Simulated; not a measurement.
**GaH4+ (triplet): correlated methods under varied settings at scale of all distances = 1.289**

Aim: run GaH4+ (triplet) at one geometry under a spread of methods and options, and see what each costs and gives.

Program: an electronic-structure code, Gaussian basis. Level of theory: the settings change from run to run. These are calculated values, not measurements.

20 further runs of the same task are left out: 3 for a known fault of the program, 16 that didn't finish, 1 set aside as unsound or not needed.

### 1 What is computed

The geometry derives from a PBE0/def2-TZVP stationary point (not a proven minimum). All distances are scaled together. No spin-orbit coupling is included. The filled d shell of Ga may be among the frozen orbitals whatever the setting's name suggests; the logs give the count.

5 atoms, charge 1, spin multiplicity 3.

Atoms are counted from 1 here; the program's logs count them from 0.

No contacts short enough for the rule that draws bonds.

### 2 MRCISD+Q(relaxed)(4,4)/cc-pVDZ

File in.yaml:

```yaml
crystal:
  periodic: [false, false, false]
  atoms:
    - {symbol: Ga, position_ang: [0.000000, 0.000000, 0.000000]}
    - {symbol: H, position_ang: [0.841078, 0.856031, 1.745137]}
    - {symbol: H, position_ang: [-0.853982, -0.843127, 1.745152]}
    - {symbol: H, position_ang: [-0.843116, 0.841066, -1.751419]}
    - {symbol: H, position_ang: [0.856020, -0.853970, -1.738871]}
basis:
  gaussian: {orbitals: cc-pVDZ}
total_charge: 1
magnetization: {spin_polarized: false, initial_magnetization: 2}
correlation: {method: fic_mrcisd_q_relaxed, electrons: outside_noble_gas, active_space: {window: {electrons: 4, orbitals: 4}}}
```

Launch:

```console
> dft run in.yaml --threads 1 --pin off --events-out ev --progress --plain --max-ram 2393MiB
```

The program printed (excerpt; [...] marks lines left out):

```text
Functional definition: HF
  name "HF"
  cite "Fock, Z. Phys. 61, 126 (1930) doi:10.1007/BF01340294"
  parent pbe
[...]
494 factors; integrals over basis functions are off by at most 1.1e-3 eV
[...]
mean field -52380.72457210 eV, -1924.9561230944 hartree, gradient 2.1e-6 eV, S^2 2.000000; 3 other end points of the search recorded, 0 dependent functions left out
reference -52380.48826138 eV, -1924.9474388357 hartree; 18, 16 occupied and 29, 31 virtual orbitals, 494 factors
state -52381.91500232 eV, -1924.9998705979 hartree
contracted CI cycle   1: correlation 0.00000000 eV, 0.0000000000 hartree, residual 8.55e0 eV
contracted CI cycle   2: correlation -1.94321908 eV, -0.0714119840 hartree, residual 2.28e0 eV
contracted CI cycle   3: correlation -2.12530773 eV, -0.0781036185 hartree, residual 1.01e0 eV
contracted CI cycle   4: correlation -2.16049564 eV, -0.0793967502 hartree, residual 5.28e-1 eV
contracted CI cycle   5: correlation -2.17022318 eV, -0.0797542307 hartree, residual 2.65e-1 eV
contracted CI cycle   6: correlation -2.17223713 eV, -0.0798282422 hartree, residual 1.25e-1 eV
contracted CI cycle   7: correlation -2.17277357 eV, -0.0798479561 hartree, residual 4.97e-2 eV
contracted CI cycle   8: correlation -2.17284582 eV, -0.0798506110 hartree, residual 1.54e-2 eV
contracted CI cycle   9: correlation -2.17285263 eV, -0.0798508615 hartree, residual 5.21e-3 eV
contracted CI cycle  10: correlation -2.17285326 eV, -0.0798508843 hartree, residual 1.72e-3 eV
contracted CI cycle  11: correlation -2.17285332 eV, -0.0798508868 hartree, residual 6.81e-4 eV
contracted CI cycle  12: correlation -2.17285334 eV, -0.0798508873 hartree, residual 2.35e-4 eV
state -52381.91500232 eV, -1924.9998705979 hartree; corrected -52384.31751538 eV, -1925.0881613243 hartree
Total energy: -52384.31751538 eV, -1925.0881613243 hartree
```

It took 3 s on 1 thread of Arm Neoverse N1, shared host.

From the report: 10 determinants; active occupations 1.70, 1.00, 1.00, 0.30.

### 3 NEVPT2(2,6)/def2-mTZVP

in.yaml, as its differences from that of step 2:

```diff
@@ -9,5 +9,6 @@
 basis:
-  gaussian: {orbitals: cc-pVDZ}
+  gaussian: {orbitals: def2-mTZVP}
 total_charge: 1
 magnetization: {spin_polarized: false, initial_magnetization: 2}
-correlation: {method: fic_mrcisd_q_relaxed, electrons: outside_noble_gas, active_space: {window: {electrons: 4, orbitals: 4}}}
+correlation: {method: sc_nevpt2, electrons: outside_noble_gas, active_space: {window: {electrons: 2, orbitals: 6}}}
+scf: {lower_state_search: light}
```

The command is unchanged.

The program printed (excerpt; [...] marks lines left out):

```text
Functional definition: HF
  name "HF"
  cite "Fock, Z. Phys. 61, 126 (1930) doi:10.1007/BF01340294"
  parent pbe
[...]
477 factors; integrals over basis functions are off by at most 3.5e-4 eV
[...]
mean field -52381.49396755 eV, -1924.9843978555 hartree, gradient 2.2e-6 eV, S^2 2.000000; 3 other end points of the search recorded, 0 dependent functions left out
reference -52381.24199585 eV, -1924.9751380664 hartree; 18, 16 occupied and 30, 32 virtual orbitals, 477 factors
state -52381.49783007 eV, -1924.9845398005 hartree
state -52381.49783007 eV, -1924.9845398005 hartree; corrected -52383.25400536 eV, -1925.0490780522 hartree
WARN: 4 active orbitals are nearly empty or full. The corrections depend on them more than the energy does, and are more stable in an active space without them
Total energy: -52383.25400536 eV, -1925.0490780522 hartree
```

Wall time 16 s (1 thread of Arm Neoverse N1, shared host).

From the report: 36 determinants; active occupations 1.00, 1.00, 0.00, 0.00, 0.00, 0.00. The report marks this result as in doubt.

### 4 MP2 on UHF/def2-SVP

File in.yaml:

```yaml
crystal:
  periodic: [false, false, false]
  atoms:
    - {symbol: Ga, position_ang: [0.000000, 0.000000, 0.000000]}
    - {symbol: H, position_ang: [0.841078, 0.856031, 1.745137]}
    - {symbol: H, position_ang: [-0.853982, -0.843127, 1.745152]}
    - {symbol: H, position_ang: [-0.843116, 0.841066, -1.751419]}
    - {symbol: H, position_ang: [0.856020, -0.853970, -1.738871]}
basis:
  gaussian: {orbitals: def2-SVP, fitting: {mean_field: def2-universal-jkfit}}
total_charge: 1
magnetization: {spin_polarized: true, initial_magnetization: 2}
correlation: {method: mp2, electrons: valence}
accuracy: high
```

Launched as before.

The program printed:

```text
Functional definition: HF
  name "HF"
  cite "Fock, Z. Phys. 61, 126 (1930) doi:10.1007/BF01340294"
  parent pbe
  exchange = exact_x
  correlation = 0
338 factors; integrals over basis functions are off by at most 5.1e-1 eV
mean field evaluation 1: about -52374.3748 eV, gradient 6.3e0 eV
mean field evaluation 2: about -52375.0664 eV, gradient 3.3e0 eV
mean field evaluation 4: about -52375.4718 eV, gradient 8.2e-1 eV
mean field evaluation 8: about -52374.6132 eV, gradient 4.4e0 eV
mean field evaluation 16: about -52375.3816 eV, gradient 2.1e0 eV
mean field evaluation 32: about -52375.5824 eV, gradient 1.4e0 eV
mean field -52375.62699403 eV, -1924.7687905554 hartree, gradient 1.3e-8 eV, S^2 2.730568; 8 other end points of the search recorded, 0 dependent functions left out
9 core orbitals not correlated: weight in the atoms' cores, before any rotation towards them, 1.000 or more for the frozen orbitals, at most 0.000 for the correlated occupied ones
reference -52375.62699403 eV, -1924.7687905554 hartree; 9, 7 occupied and 34, 36 virtual orbitals, 338 factors
second order -4.91990531 eV of doubles, -0.00000000 eV of singles
Total energy: -52380.54689934 eV, -1924.9495937408 hartree
```

Run time: 1.9 s. Hardware: 1 thread of Arm Neoverse N1, shared host.

From the report: ⟨S²⟩ of the determinant 2.731 (pure triplet: 2.00). The determinant is far from a pure spin state, so its energy mixes those of several spin states (harmless only where they are near-degenerate, as at dissociation).

### 5 NEVPT2(6,5)/cc-pVDZ

in.yaml, as its differences from that of step 4:

```diff
@@ -9,6 +9,5 @@
 basis:
-  gaussian: {orbitals: def2-SVP, fitting: {mean_field: def2-universal-jkfit}}
+  gaussian: {orbitals: cc-pVDZ}
 total_charge: 1
-magnetization: {spin_polarized: true, initial_magnetization: 2}
-correlation: {method: mp2, electrons: valence}
-accuracy: high
+magnetization: {spin_polarized: false, initial_magnetization: 2}
+correlation: {method: sc_nevpt2, electrons: outside_noble_gas, active_space: {window: {electrons: 6, orbitals: 5}}}
```

Launched as before.

The program printed:

```text
Functional definition: HF
  name "HF"
  cite "Fock, Z. Phys. 61, 126 (1930) doi:10.1007/BF01340294"
  parent pbe
  exchange = exact_x
  correlation = 0
494 factors; integrals over basis functions are off by at most 1.1e-3 eV
mean field evaluation 1: about -52380.0689 eV, gradient 6.2e0 eV
mean field evaluation 2: about -52380.0781 eV, gradient 6.2e0 eV
mean field evaluation 4: about -52380.4881 eV, gradient 2.7e-1 eV
mean field evaluation 8: about -52380.4883 eV, gradient 3.5e-4 eV
mean field evaluation 16: about -52380.5686 eV, gradient 8.5e-1 eV
mean field evaluation 32: about -52380.7246 eV, gradient 1.0e-2 eV
mean field -52380.72457210 eV, -1924.9561230944 hartree, gradient 2.1e-6 eV, S^2 2.000000; 3 other end points of the search recorded, 0 dependent functions left out
reference -52380.48826138 eV, -1924.9474388357 hartree; 18, 16 occupied and 29, 31 virtual orbitals, 494 factors
state -52382.09360786 eV, -1925.0064342305 hartree
state -52382.09360786 eV, -1925.0064342305 hartree; corrected -52383.60469238 eV, -1925.0619655623 hartree
Total energy: -52383.60469238 eV, -1925.0619655623 hartree
```

It took 2.4 s on 1 thread of Arm Neoverse N1, shared host.

From the report: 24 determinants; active occupations 1.98, 1.77, 1.00, 1.00, 0.25.

### 6 BCCD(T) on ROHF/def2-TZVP

in.yaml, as its differences from that of step 5:

```diff
@@ -9,5 +9,7 @@
 basis:
-  gaussian: {orbitals: cc-pVDZ}
+  gaussian: {orbitals: def2-TZVP, point_charges: [{charge: -1.00, position_ang: [3.564, 0.853, -0.140]}]}
 total_charge: 1
 magnetization: {spin_polarized: false, initial_magnetization: 2}
-correlation: {method: sc_nevpt2, electrons: outside_noble_gas, active_space: {window: {electrons: 6, orbitals: 5}}}
+correlation: {method: bccd_t, electrons: outside_noble_gas}
+scf: {lower_state_search: full}
+output: {forces: true}
```

Launched as before.

The program printed (excerpt; [...] marks lines left out):

```text
Functional definition: HF
  name "HF"
  cite "Fock, Z. Phys. 61, 126 (1930) doi:10.1007/BF01340294"
  parent pbe
[...]
527 factors; integrals over basis functions are off by at most 4.2e-4 eV
[...]
mean field -52386.05299478 eV, -1925.1519390162 hartree, gradient 7.3e-7 eV, S^2 2.000000; 11 other end points of the search recorded, 0 dependent functions left out
[...]
determinant -52386.05299478 eV, -1925.1519390162 hartree, with singles and doubles -52389.22090451 eV, -1925.2683575512 hartree
determinant -52385.79249497 eV, -1925.1423658246 hartree, with singles and doubles -52389.20254621 eV, -1925.2676828963 hartree
determinant -52385.76771373 eV, -1925.1414551309 hartree, with singles and doubles -52389.26317967 eV, -1925.2699111348 hartree
determinant -52385.69248892 eV, -1925.1386906701 hartree, with singles and doubles -52389.20809279 eV, -1925.2678867295 hartree
[...]
reference -52386.05299478 eV, -1925.1519390162 hartree; 4, 2 occupied and 54, 56 virtual orbitals, 527 factors
second order -2.00831901 eV of doubles, -0.08671565 eV of singles
cycle   1  -3.22621964 eV  change   -6.8e-2 eV  update   3.5e-2
[...]
cycle  21  -3.18715077 eV  change   -6.1e-8 eV  update   1.6e-6
perturbative correction -0.12624135 eV, -0.0046392840 hartree
[...]
Total energy: -52389.36638690 eV, -1925.2737039305 hartree
Atom 0 at     0.000000     0.000000     0.000000 Å, force     0.535070     0.190032    -0.049661 eV/Å
Atom 1 at     0.841078     0.856031     1.745137 Å, force    -0.269891    -0.356921    -0.996336 eV/Å
Atom 2 at    -0.853982    -0.843127     1.745152 Å, force     0.653873     0.616199    -1.496768 eV/Å
Atom 3 at    -0.843116     0.841066    -1.751419 Å, force     0.630798    -0.613204     1.432077 eV/Å
Atom 4 at     0.856020    -0.853970    -1.738871 Å, force    -0.377035     0.444953     1.036260 eV/Å
Dipole moment:     0.363512     0.080215    -0.006838 e Å
```

It took 48 s on 1 thread of Arm Neoverse N1, shared host; peak memory 0.36 GiB.

From the report: correlation -3.3134 eV; largest double amplitude 0.17.

### 7 MP2 on UHF/6-31G

File in.yaml:

```yaml
crystal:
  periodic: [false, false, false]
  atoms:
    - {symbol: Ga, position_ang: [0.000000, 0.000000, 0.000000]}
    - {symbol: H, position_ang: [0.841078, 0.856031, 1.745137]}
    - {symbol: H, position_ang: [-0.853982, -0.843127, 1.745152]}
    - {symbol: H, position_ang: [-0.843116, 0.841066, -1.751419]}
    - {symbol: H, position_ang: [0.856020, -0.853970, -1.738871]}
basis:
  gaussian: {orbitals: 6-31G}
total_charge: 1
magnetization: {spin_polarized: true, initial_magnetization: 2}
correlation: {method: mp2, electrons: outside_noble_gas}
output: {forces: true}
```

Same command.

The program printed (excerpt; [...] marks lines left out):

```text
Functional definition: HF
  name "HF"
  cite "Fock, Z. Phys. 61, 126 (1930) doi:10.1007/BF01340294"
  parent pbe
[...]
380 factors; integrals over basis functions are off by at most 4.0e-4 eV
[...]
mean field -52373.19294763 eV, -1924.6793410001 hartree, gradient 2.0e-6 eV, S^2 2.285244; 2 other end points of the search recorded, 0 dependent functions left out
14 core orbitals not correlated: weight in the atoms' cores, before any rotation towards them, 0.999 or more for the frozen orbitals, at most 0.001 for the correlated occupied ones
reference -52373.19294763 eV, -1924.6793410001 hartree; 4, 2 occupied and 19, 21 virtual orbitals, 380 factors
second order -0.90753720 eV of doubles, -0.00000000 eV of singles
[...]
Total energy: -52374.10048483 eV, -1924.7126923770 hartree
Atom 0 at     0.000000     0.000000     0.000000 Å, force    -0.000000     0.000000    -0.000001 eV/Å
Atom 1 at     0.841078     0.856031     1.745137 Å, force    -0.612263    -0.623783    -1.356076 eV/Å
Atom 2 at    -0.853982    -0.843127     1.745152 Å, force     0.622291     0.613756    -1.356087 eV/Å
Atom 3 at    -0.843116     0.841066    -1.751419 Å, force     0.613748    -0.612255     1.360652 eV/Å
Atom 4 at     0.856020    -0.853970    -1.738871 Å, force    -0.623775     0.622282     1.351513 eV/Å
Dipole moment:     0.000000    -0.000000     0.000000 e Å
```

Wall time 1.2 s (1 thread of Arm Neoverse N1, shared host).

From the report: ⟨S²⟩ of the determinant 2.285 (pure triplet: 2.00).

### 8 MP2 on UHF/cc-pVDZ

in.yaml, as its differences from that of step 7:

```diff
@@ -9,6 +9,6 @@
 basis:
-  gaussian: {orbitals: 6-31G}
+  gaussian: {orbitals: cc-pVDZ, fitting: {mean_field: def2-universal-jkfit}}
 total_charge: 1
 magnetization: {spin_polarized: true, initial_magnetization: 2}
-correlation: {method: mp2, electrons: outside_noble_gas}
-output: {forces: true}
+correlation: {method: mp2, electrons: all}
+scf: {lower_state_search: full}
```

Same command.

The program printed (excerpt; [...] marks lines left out):

```text
Functional definition: HF
  name "HF"
  cite "Fock, Z. Phys. 61, 126 (1930) doi:10.1007/BF01340294"
  parent pbe
[...]
338 factors; integrals over basis functions are off by at most 5.2e-1 eV
[...]
mean field -52381.55418435 eV, -1924.9866107823 hartree, gradient 1.7e-6 eV, S^2 2.744344; 15 other end points of the search recorded, 0 dependent functions left out
reference -52381.55418435 eV, -1924.9866107823 hartree; 18, 16 occupied and 29, 31 virtual orbitals, 338 factors
second order -1.69451598 eV of doubles, -0.00000000 eV of singles
Total energy: -52383.24870033 eV, -1925.0488830959 hartree
```

Run time: 4.2 s. Hardware: 1 thread of Arm Neoverse N1, shared host.

From the report: ⟨S²⟩ of the determinant 2.744 (pure triplet: 2.00). The determinant is far from a pure spin state, so its energy mixes those of several spin states (harmless only where they are near-degenerate, as at dissociation).

### 9 CCSD(T) on UHF/def2-SVP

in.yaml, as its differences from that of step 8:

```diff
@@ -9,6 +9,7 @@
 basis:
-  gaussian: {orbitals: cc-pVDZ, fitting: {mean_field: def2-universal-jkfit}}
+  gaussian: {orbitals: def2-SVP}
 total_charge: 1
 magnetization: {spin_polarized: true, initial_magnetization: 2}
-correlation: {method: mp2, electrons: all}
-scf: {lower_state_search: full}
+correlation: {method: ccsd_t, electrons: valence, diis_vectors: 2}
+accuracy: high
+output: {forces: true}
```

Same command.

The program printed (excerpt; [...] marks lines left out):

```text
Functional definition: HF
  name "HF"
  cite "Fock, Z. Phys. 61, 126 (1930) doi:10.1007/BF01340294"
  parent pbe
[...]
1034 factors; integrals over basis functions are off by at most 4.9e-9 eV
[...]
mean field -52375.62828842 eV, -1924.7688381235 hartree, gradient 2.1e-8 eV, S^2 2.730991; 11 other end points of the search recorded, 0 dependent functions left out
determinant -52375.62828842 eV, -1924.7688381235 hartree, with singles and doubles -52381.10010904 eV, -1924.9699238225 hartree
determinant -52375.48786268 eV, -1924.7636775727 hartree, with singles and doubles -52381.61985991 eV, -1924.9890243146 hartree
determinant -52373.64539663 eV, -1924.6959681943 hartree, with singles and doubles -52379.92727242 eV, -1924.9268228716 hartree
determinant -52375.62828842 eV, -1924.7688381235 hartree, with singles and doubles -52381.40956906 eV, -1924.9812962682 hartree
[...]
reference -52375.48786268 eV, -1924.7636775728 hartree; 9, 7 occupied and 34, 36 virtual orbitals, 1034 factors
second order -5.27076779 eV of doubles, -0.00000000 eV of singles
cycle   1  -6.14258063 eV  change   -1.6e-6 eV  update   2.4e-6
[...]
cycle  21  -6.14258878 eV  change    1.3e-9 eV  update  3.8e-10
perturbative correction -0.25027928 eV, -0.0091975939 hartree
[...]
Total energy: -52381.88073074 eV, -1924.9986111408 hartree
Atom 0 at     0.000000     0.000000     0.000000 Å, force     0.000000    -0.000000    -0.000001 eV/Å
Atom 1 at     0.841078     0.856031     1.745137 Å, force    -0.490035    -0.500049    -1.192610 eV/Å
Atom 2 at    -0.853982    -0.843127     1.745152 Å, force     0.498853     0.491230    -1.192618 eV/Å
Atom 3 at    -0.843116     0.841066    -1.751419 Å, force     0.491224    -0.490028     1.196275 eV/Å
Atom 4 at     0.856020    -0.853970    -1.738871 Å, force    -0.500042     0.498846     1.188954 eV/Å
Dipole moment:    -0.000000     0.000000     0.000000 e Å
```

It took 47 s on 1 thread of Arm Neoverse N1, shared host.

From the report: ⟨S²⟩ of the determinant 2.263 (pure triplet: 2.00); correlation -6.3929 eV; T1 0.043; largest double amplitude 0.18.

### 10 MP2 on ROHF/cc-pVDZ

in.yaml, as its differences from that of step 9:

```diff
@@ -9,7 +9,5 @@
 basis:
-  gaussian: {orbitals: def2-SVP}
+  gaussian: {orbitals: cc-pVDZ, point_charges: [{charge: -0.50, position_ang: [5.392, 0.769, 0.839]}]}
 total_charge: 1
-magnetization: {spin_polarized: true, initial_magnetization: 2}
-correlation: {method: ccsd_t, electrons: valence, diis_vectors: 2}
-accuracy: high
-output: {forces: true}
+magnetization: {spin_polarized: false, initial_magnetization: 2}
+correlation: {method: mp2, electrons: valence}
```

Same command.

The program printed (excerpt; [...] marks lines left out):

```text
Functional definition: HF
  name "HF"
  cite "Fock, Z. Phys. 61, 126 (1930) doi:10.1007/BF01340294"
  parent pbe
[...]
494 factors; integrals over basis functions are off by at most 8.6e-4 eV
[...]
mean field -52382.09777384 eV, -1925.0065873275 hartree, gradient 1.6e-6 eV, S^2 2.000000; 0 other end points of the search recorded, 0 dependent functions left out
[...]
unrestricted determinant -52382.89161683 eV, -1925.0357605193 hartree, S^2 2.7332
9 core orbitals not correlated: weight in the atoms' cores, before any rotation towards them, 1.000 or more for the frozen orbitals, at most 0.000 for the correlated occupied ones
reference -52382.09777384 eV, -1925.0065873275 hartree; 9, 7 occupied and 29, 31 virtual orbitals, 494 factors
second order -2.32374459 eV of doubles, -0.11157684 eV of singles
Total energy: -52384.53309527 eV, -1925.0960837392 hartree
```

It took 2.4 s on 1 thread of Arm Neoverse N1, shared host.

### 11 All runs side by side

Where basis and cores are those of an earlier FCI/cc-pVDZ run (-52384.2191 eV), and the state is the same kind, the miss against it is given. † marks a result that the program doubts.

```csv
level,correlated,functions,energy (eV),from FCI (meV),time
"MRCISD+Q(relaxed)(4,4)/cc-pVDZ",outside noble gas,47,-52384.3175,-98.5,3 s
"NEVPT2(2,6)/def2-mTZVP †",outside noble gas,48,-52383.2540,,16 s
MP2 on UHF/def2-SVP,valence,52,-52380.5469,,1.9 s
"NEVPT2(6,5)/cc-pVDZ",outside noble gas,47,-52383.6047,614.4,2.4 s
BCCD(T) on ROHF/def2-TZVP (beside a point charge),outside noble gas,72,-52389.3664,,48 s
MP2 on UHF/6-31G,outside noble gas,37,-52374.1005,,1.2 s
MP2 on UHF/cc-pVDZ,all,47,-52383.2487,,4.2 s
CCSD(T) on UHF/def2-SVP,valence,52,-52381.8807,,47 s
MP2 on ROHF/cc-pVDZ (beside a point charge),valence,47,-52384.5331,,2.4 s
```

### 12 What came out

| quantity | value |
| --- | --- |
| runs | 9 |
| quickest | MP2 on UHF/6-31G, 1.2 s |
| slowest | BCCD(T) on ROHF/def2-TZVP (beside a point charge), 48 s |

In words: Total energies in different bases, with other cores or another treatment of relativity can't be set against each other. BCCD(T) on ROHF/def2-TZVP (beside a point charge) took 41 times as long as MP2 on UHF/6-31G; the jobs differ in more than the method. Among the correlated runs with a miss given, it spans -98 to +614 meV.
